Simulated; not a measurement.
Debugging a convergence test of the plane-wave cutoff of YbRh, space group Pm-3m (unnamed code through its Python package).

`ybrh_ecut.py`:
```python
# -*- coding: utf-8 -*-
"""Convergence of YbRh with the plane-wave cutoff."""

import dft as az
import matplotlib.pyplot as plt


def main():
    lattice = az.Lattice.of(
        (3.320754, 0.0, 0.0),
        (0.0, 3.320754, 0.0),
        (0.0, 0.0, 3.320754),
    )
    sites = [
        ("Yb", (0.5, 0.5, 0.5)),
        ("Rh", (0.0, 0.0, 0.0)),
    ]
    ybrh = az.Crystal(lattice=lattice)
    for symbol, position in sites:
        ybrh = ybrh.atom(symbol, position)

    job = ybrh.calculation()
    job = job.functional("PBEsol")
    job = job.kpoints(length=32)
    job = job.occupations("gaussian", width=0.15)

    rows = []
    for value in [250, 350, 450, 550, 650]:
        r = job.basis(value).run().report
        rows.append((value, r["free_energy_ev"] / len(r["lattice"]["sites"]), r.n_iterations, r["n_pw"]))

    print(" cutoff (eV)   F/atom (eV)    iterations   plane waves")
    for row in rows:
        print(f"{str(row[0]):>12s}  {row[1]:12.5f}  {row[2]:12d}  {row[3]:12d}")

    # the last row is the reference
    for row in rows[:-1]:
        shift = 1000 * (row[1] - rows[-1][1])
        print(f"{row[0]}: {shift:+.2f} meV/atom" + ("  (within 2 meV)" if abs(shift) < 2 else ""))
    plt.figure(figsize=(4.5, 3))
    plt.plot([str(row[0]) for row in rows], [1000 * (row[1] - rows[-1][1]) for row in rows], "o-")
    plt.xlabel("cutoff (eV)")
    plt.ylabel("F - F(last) (meV/atom)")
    plt.tight_layout()
    plt.savefig("ecut.png", dpi=100)


if __name__ == "__main__":
    main()
```

```console
$ python ybrh_ecut.py
DeckWarning: basis.ecutwfc = 250 eV is below the records' recommended 420 eV, and the density's cutoff is lower with it unless basis.ecutrho_ratio is high enough to keep the records' density cutoff: compare with a run at a higher cutoff
Traceback (most recent call last):
  File "ybrh_ecut.py", line 49, in <module>
    main()
    ~~~~^^
  File "ybrh_ecut.py", line 30, in main
    rows.append((value, r["free_energy_ev"] / len(r["lattice"]["sites"]), r.n_iterations, r["n_pw"]))
                                                                          ^^^^^^^^^^^^^^
AttributeError: 'dict' object has no attribute 'n_iterations'
$ echo $?
1
```
(Warnings from the package without file and line.)

Why does it end like this?

The fault: the report is a dict and is read by key. Mended:

```diff
--- before
+++ after
@@ -29,3 +29,3 @@
         r = job.basis(value).run().report
-        rows.append((value, r["free_energy_ev"] / len(r["lattice"]["sites"]), r.n_iterations, r["n_pw"]))
+        rows.append((value, r["free_energy_ev"] / len(r["lattice"]["sites"]), r["n_iterations"], r["n_pw"]))
```

The mended script runs so:

```console
$ python ybrh_ecut.py
DeckWarning: basis.ecutwfc = 250 eV is below the records' recommended 420 eV, and the density's cutoff is lower with it unless basis.ecutrho_ratio is high enough to keep the records' density cutoff: compare with a run at a higher cutoff
DeckWarning: basis.ecutwfc = 350 eV is below the records' recommended 420 eV, and the density's cutoff is lower with it unless basis.ecutrho_ratio is high enough to keep the records' density cutoff: compare with a run at a higher cutoff
 cutoff (eV)   F/atom (eV)    iterations   plane waves
         250  -10006.60404             8           341
         350  -10008.17266             8           515
         450  -10008.17942             9           751
         550  -10008.18017             9          1045
         650  -10008.18034            10          1357
250: +1576.30 meV/atom
350: +7.68 meV/atom
450: +0.92 meV/atom  (within 2 meV)
550: +0.17 meV/atom  (within 2 meV)
```
(Warnings from the package without file and line.)

Caveats:
- Semilocal functionals put the nearly full 4f shell of Yb too close to the Fermi level.
- The free energy holds a sizeable smearing term, which stands for no physical temperature.
- This cell is a computed structure, which may not be the phase found in nature.
- Shifts are counted from the last row, which is itself no proven limit.
- It ran for 15 s on 1 thread of Intel(R) Xeon(R) Processor @ 2.30GHz (shared host), peak memory 0.61 GiB.
